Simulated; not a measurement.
# RuN+ (singlet): correlated methods under varied settings, part 2 of 2

Gaussian basis; the settings change from run to run.

### Step 8. CCSD(T) on UHF/def2-SVP

File in.yaml:

```yaml
crystal:
  periodic: [false, false, false]
  atoms:
    - {symbol: Ru, position_ang: [0.000000, 0.000000, 0.000000]}
    - {symbol: N, position_ang: [0.000000, 0.000000, 1.540800]}
basis:
  gaussian: {orbitals: def2-SVP}
total_charge: 1
magnetization: {spin_polarized: true, initial_magnetization: 0}
correlation: {method: ccsd_t, electrons: outside_noble_gas}
accuracy: high
output: {forces: true}
```

Command:

```console
$ dft run in.yaml --threads 1 --pin off --events-out ev --progress --plain --max-ram 2393MiB
```

The program printed:

```text
Functional definition: HF
  name "HF"
  cite "Fock, Z. Phys. 61, 126 (1930) doi:10.1007/BF01340294"
  parent pbe
  exchange = exact_x
  correlation = 0
896 factors; integrals over basis functions are off by at most 3.3e-9 eV
mean field evaluation 1: about -4027.2501 eV, gradient 2.5e1 eV
mean field evaluation 2: about -4027.4593 eV, gradient 2.5e1 eV
mean field evaluation 4: about -4029.7240 eV, gradient 1.0e1 eV
mean field evaluation 8: about -4030.1371 eV, gradient 1.2e-1 eV
mean field evaluation 16: about -4030.1376 eV, gradient 2.1e-8 eV
mean field evaluation 32: about -4030.6425 eV, gradient 1.9e0 eV
mean field evaluation 64: about -4000.6598 eV, gradient 1.0e2 eV
mean field evaluation 96: about -4022.4525 eV, gradient 1.8e1 eV
mean field evaluation 128: about -4030.6192 eV, gradient 1.1e-2 eV
mean field evaluation 160: about -4030.1148 eV, gradient 3.3e-4 eV
mean field evaluation 192: about -4029.4584 eV, gradient 9.8e-1 eV
mean field evaluation 224: about -4030.1376 eV, gradient 1.8e-2 eV
mean field evaluation 256: about -4027.5714 eV, gradient 6.5e0 eV
mean field evaluation 288: about -4030.2822 eV, gradient 1.2e-1 eV
mean field evaluation 320: about -4026.9991 eV, gradient 1.4e1 eV
mean field evaluation 352: about -4030.1818 eV, gradient 7.5e0 eV
mean field evaluation 384: about -4019.9984 eV, gradient 3.2e1 eV
mean field evaluation 416: about -4019.9984 eV, gradient 3.2e1 eV
mean field evaluation 448: about -4030.6395 eV, gradient 7.0e-1 eV
mean field evaluation 480: about -4028.9917 eV, gradient 7.2e-1 eV
mean field evaluation 512: about -4030.1485 eV, gradient 7.0e-1 eV
mean field evaluation 544: about -4030.5598 eV, gradient 2.1e0 eV
mean field evaluation 576: about -4027.9837 eV, gradient 6.6e0 eV
mean field evaluation 608: about -4030.1140 eV, gradient 7.2e-2 eV
mean field evaluation 640: about -4030.2779 eV, gradient 2.4e-1 eV
mean field evaluation 672: about -4009.5915 eV, gradient 2.8e1 eV
mean field evaluation 704: about -4030.6601 eV, gradient 4.3e-2 eV
mean field evaluation 736: about -4022.6363 eV, gradient 1.6e1 eV
mean field evaluation 768: about -4027.8925 eV, gradient 2.6e-3 eV
mean field evaluation 800: about -4028.6178 eV, gradient 2.1e0 eV
mean field evaluation 832: about -4027.3948 eV, gradient 3.0e0 eV
mean field evaluation 864: about -4026.4087 eV, gradient 3.1e0 eV
mean field evaluation 896: about -4026.8545 eV, gradient 8.7e-2 eV
mean field evaluation 928: about -4030.1143 eV, gradient 1.5e-2 eV
mean field evaluation 960: about -4030.2931 eV, gradient 1.4e-1 eV
mean field evaluation 992: about -4030.6606 eV, gradient 2.9e-2 eV
mean field evaluation 1024: about -4029.4658 eV, gradient 9.8e-1 eV
mean field evaluation 1056: about -4029.5868 eV, gradient 6.4e-1 eV
mean field evaluation 1088: about -4030.2573 eV, gradient 9.8e-4 eV
mean field evaluation 1120: about -4029.1931 eV, gradient 1.5e0 eV
mean field evaluation 1152: about -4030.1539 eV, gradient 7.5e-3 eV
mean field evaluation 1184: about -4030.6609 eV, gradient 2.0e-3 eV
mean field evaluation 1216: about -4027.5746 eV, gradient 1.4e1 eV
mean field evaluation 1248: about -4026.0004 eV, gradient 1.4e0 eV
mean field evaluation 1280: about -4028.9120 eV, gradient 5.5e-1 eV
mean field evaluation 1312: about -4028.9170 eV, gradient 2.1e-1 eV
mean field evaluation 1344: about -4029.6535 eV, gradient 8.1e-1 eV
mean field evaluation 1376: about -4029.5960 eV, gradient 6.2e-1 eV
mean field evaluation 1408: about -4028.8760 eV, gradient 4.3e0 eV
mean field evaluation 1440: about -4029.5953 eV, gradient 6.8e-1 eV
mean field evaluation 1472: about -4029.5136 eV, gradient 8.2e-1 eV
mean field evaluation 1504: about -4029.4695 eV, gradient 1.3e0 eV
mean field evaluation 1536: about -4029.6047 eV, gradient 7.3e-1 eV
mean field evaluation 1568: about -4029.4499 eV, gradient 1.2e0 eV
mean field evaluation 1600: about -4025.8967 eV, gradient 3.3e0 eV
mean field evaluation 1632: about -4025.9978 eV, gradient 8.6e-1 eV
mean field evaluation 1664: about -4026.5304 eV, gradient 4.0e0 eV
mean field evaluation 1696: about -4028.9305 eV, gradient 4.3e-1 eV
mean field evaluation 1728: about -4027.0320 eV, gradient 9.4e0 eV
mean field evaluation 1760: about -4027.6574 eV, gradient 8.8e-1 eV
mean field evaluation 1792: about -4027.7279 eV, gradient 2.3e-1 eV
mean field evaluation 1824: about -4027.7426 eV, gradient 3.6e-2 eV
mean field evaluation 1856: about -4027.7420 eV, gradient 2.7e-2 eV
mean field evaluation 1888: about -4026.6290 eV, gradient 4.6e-2 eV
mean field evaluation 1920: about -4029.5862 eV, gradient 6.0e-1 eV
mean field evaluation 1952: about -4029.9779 eV, gradient 2.3e0 eV
mean field evaluation 1984: about -4028.9205 eV, gradient 1.7e-4 eV
mean field evaluation 2016: about -4026.0263 eV, gradient 8.0e0 eV
mean field evaluation 2048: about -4026.0613 eV, gradient 1.7e-1 eV
mean field evaluation 2080: about -4025.2945 eV, gradient 7.9e-3 eV
mean field evaluation 2112: about -4025.9933 eV, gradient 2.3e-1 eV
mean field evaluation 2144: about -4013.6615 eV, gradient 3.4e1 eV
mean field evaluation 2176: about -4030.6192 eV, gradient 3.6e-3 eV
mean field evaluation 2208: about -4029.8576 eV, gradient 3.3e0 eV
mean field evaluation 2240: about -4030.6190 eV, gradient 1.9e-2 eV
mean field evaluation 2272: about -4029.3460 eV, gradient 6.3e0 eV
mean field evaluation 2304: about -4027.8834 eV, gradient 1.2e1 eV
mean field evaluation 2336: about -4030.2599 eV, gradient 7.7e-1 eV
mean field evaluation 2368: about -4029.6059 eV, gradient 6.6e-1 eV
mean field evaluation 2400: about -4030.2915 eV, gradient 2.9e-1 eV
mean field evaluation 2432: about -4030.2787 eV, gradient 4.3e-1 eV
mean field evaluation 2464: about -4029.4278 eV, gradient 8.8e-1 eV
mean field evaluation 2496: about -4030.1594 eV, gradient 1.1e0 eV
mean field evaluation 2528: about -4029.0374 eV, gradient 2.2e-3 eV
mean field evaluation 2560: about -4028.9311 eV, gradient 3.8e-1 eV
mean field evaluation 2592: about -4029.4909 eV, gradient 8.6e-1 eV
mean field evaluation 2624: about -4019.4918 eV, gradient 2.3e1 eV
mean field evaluation 2656: about -4029.6853 eV, gradient 8.6e-1 eV
mean field evaluation 2688: about -4029.6940 eV, gradient 2.9e0 eV
mean field evaluation 2720: about -4026.9120 eV, gradient 1.9e-1 eV
mean field evaluation 2752: about -4027.7978 eV, gradient 1.3e-1 eV
mean field evaluation 2784: about -4014.7469 eV, gradient 1.6e1 eV
mean field evaluation 2816: about -4022.2523 eV, gradient 2.2e1 eV
mean field evaluation 2848: about -4027.9185 eV, gradient 1.7e1 eV
mean field evaluation 2880: about -4027.3445 eV, gradient 1.3e1 eV
mean field evaluation 2912: about -4022.5113 eV, gradient 2.1e1 eV
mean field evaluation 2944: about -4026.1157 eV, gradient 1.1e1 eV
mean field evaluation 2976: about -4023.3665 eV, gradient 2.5e1 eV
mean field evaluation 3008: about -4024.7237 eV, gradient 1.3e1 eV
mean field -4030.66086109 eV, -148.1240545651 hartree, gradient 2.3e-8 eV, S^2 1.128653; 40 other end points of the search recorded, 0 dependent functions left out
determinant -4030.66086109 eV, -148.1240545651 hartree, with singles and doubles -4040.93179882 eV, -148.5015045647 hartree
determinant -4030.61919666 eV, -148.1225234256 hartree, with singles and doubles -4041.09555330 eV, -148.5075224309 hartree
determinant -4030.29501009 eV, -148.1106097887 hartree, with singles and doubles -4039.43789039 eV, -148.4466044426 hartree
determinant -4030.25727362 eV, -148.1092229991 hartree, with singles and doubles -4039.44121830 eV, -148.4467267409 hartree
determinant -4030.13762397 eV, -148.1048259556 hartree, with singles and doubles -4041.08066392 eV, -148.5069752561 hartree
determinant -4030.11479056 eV, -148.1039868433 hartree, with singles and doubles -4039.68903291 eV, -148.4558337600 hartree
determinant -4029.03743123 eV, -148.0643946181 hartree, with singles and doubles -4039.62232039 eV, -148.4533821201 hartree
determinant -4028.94013834 eV, -148.0608191704 hartree, with singles and doubles -4036.92002043 eV, -148.3540744280 hartree
determinant -4028.92050502 eV, -148.0600976589 hartree, with singles and doubles -4039.65758426 eV, -148.4546780432 hartree
determinant -4028.43641332 eV, -148.0423076171 hartree, with singles and doubles -4036.99991040 eV, -148.3570103302 hartree
determinant -4027.90048063 eV, -148.0226124543 hartree, with singles and doubles -4037.11439309 eV, -148.3612174918 hartree
determinant -4027.89248780 eV, -148.0223187231 hartree, with singles and doubles -4036.98827726 eV, -148.3565828204 hartree
determinant -4027.79971785 eV, -148.0189094905 hartree, with singles and doubles -4036.50409573 eV, -148.3387894772 hartree
determinant -4030.66086109 eV, -148.1240545651 hartree, with singles and doubles -4041.04546691 eV, -148.5056817901 hartree
determinant -4030.61919666 eV, -148.1225234256 hartree, with singles and doubles -4041.10543618 eV, -148.5078856199 hartree
determinant -4030.13762397 eV, -148.1048259556 hartree, with singles and doubles -4041.07662670 eV, -148.5068268912 hartree
5 core orbitals not correlated: weight in the atoms' cores, before any rotation towards them, 0.989 or more for the frozen orbitals, at most 0.008 for the correlated occupied ones
reference -4030.13762397 eV, -148.1048259556 hartree; 6, 6 occupied and 34, 34 virtual orbitals, 896 factors
second order -12.85481720 eV of doubles, -0.00000000 eV of singles
cycle   1  -10.93901259 eV  change   -9.9e-6 eV  update   3.2e-6
cycle   2  -10.93900474 eV  change    7.8e-6 eV  update   1.8e-6
cycle   3  -10.93900992 eV  change   -5.2e-6 eV  update   9.5e-7
cycle   4  -10.93900918 eV  change    7.4e-7 eV  update   3.0e-7
cycle   5  -10.93900982 eV  change   -6.4e-7 eV  update   1.3e-7
cycle   6  -10.93900975 eV  change    6.3e-8 eV  update   5.4e-8
cycle   7  -10.93900841 eV  change    1.3e-6 eV  update   2.0e-7
cycle   8  -10.93900865 eV  change   -2.4e-7 eV  update   8.5e-8
cycle   9  -10.93900847 eV  change    1.9e-7 eV  update   3.7e-8
cycle  10  -10.93900847 eV  change   -4.7e-9 eV  update   1.2e-8
cycle  11  -10.93900846 eV  change    7.7e-9 eV  update   4.0e-9
cycle  12  -10.93900847 eV  change   -1.0e-9 eV  update   1.2e-9
perturbative correction -0.61783875 eV, -0.0227051553 hartree
WARN: the results are in doubt because among natural orbitals full CI differs from the method by -0.170 eV
the calculation of the forces begins
Total energy: -4041.69447119 eV, -148.5295322573 hartree
Atom 0 at     0.000000     0.000000     0.000000 Å, force     0.000000    -0.000000    -0.347260 eV/Å
Atom 1 at     0.000000     0.000000     1.540800 Å, force    -0.000000     0.000000     0.347260 eV/Å
Dipole moment:     0.000000    -0.000000    -0.547704 e Å
In doubt: among natural orbitals full CI differs from the method by -0.170 eV
```

Run time: 44 s. Hardware: 1 thread of Arm Neoverse V2, shared host.

From the report: ⟨S²⟩ of the determinant 0.000 (pure singlet: 0.00); correlation -11.5568 eV; T1 0.025; largest double amplitude 0.08. The program marks this result as in doubt; its last lines say why.

### Step 9. All runs side by side

 † marks a result that the program doubts.

```csv
level,correlated,functions,energy (eV),time
MP2 on RHF/def2-SVP,all,45,-4047.2138,0.81 s
BCCD(T) on RHF/def2-SVP †,outside noble gas,45,-4041.7167,1.4 s
CCSD/def2-SVP (on B3LYP orbitals) †,valence,45,-4044.7504,3.7 s
MP2 on UHF/def2-SVP,valence,45,-4043.6607,4.5 s
CCSD on RHF/def2-TZVP,all,71,-4051.0397,1.4 s
BCCD(T)/def2-SVP (on PBE0 orbitals) †,outside noble gas,45,-4041.6986,11 s
CCSD(T) on UHF/def2-SVP †,outside noble gas,45,-4041.6945,44 s
```

### Step 10. Summary of results

What follows sums up all 2 parts.

```
quantity                            value
    runs                                7
quickest      MP2 on RHF/def2-SVP, 0.81 s
 slowest  CCSD(T) on UHF/def2-SVP †, 44 s
```

What this shows: Total energies in different bases, with other cores or another treatment of relativity can't be set against each other. CCSD(T) on UHF/def2-SVP † took 54 times as long as MP2 on RHF/def2-SVP; the jobs differ in more than the method.
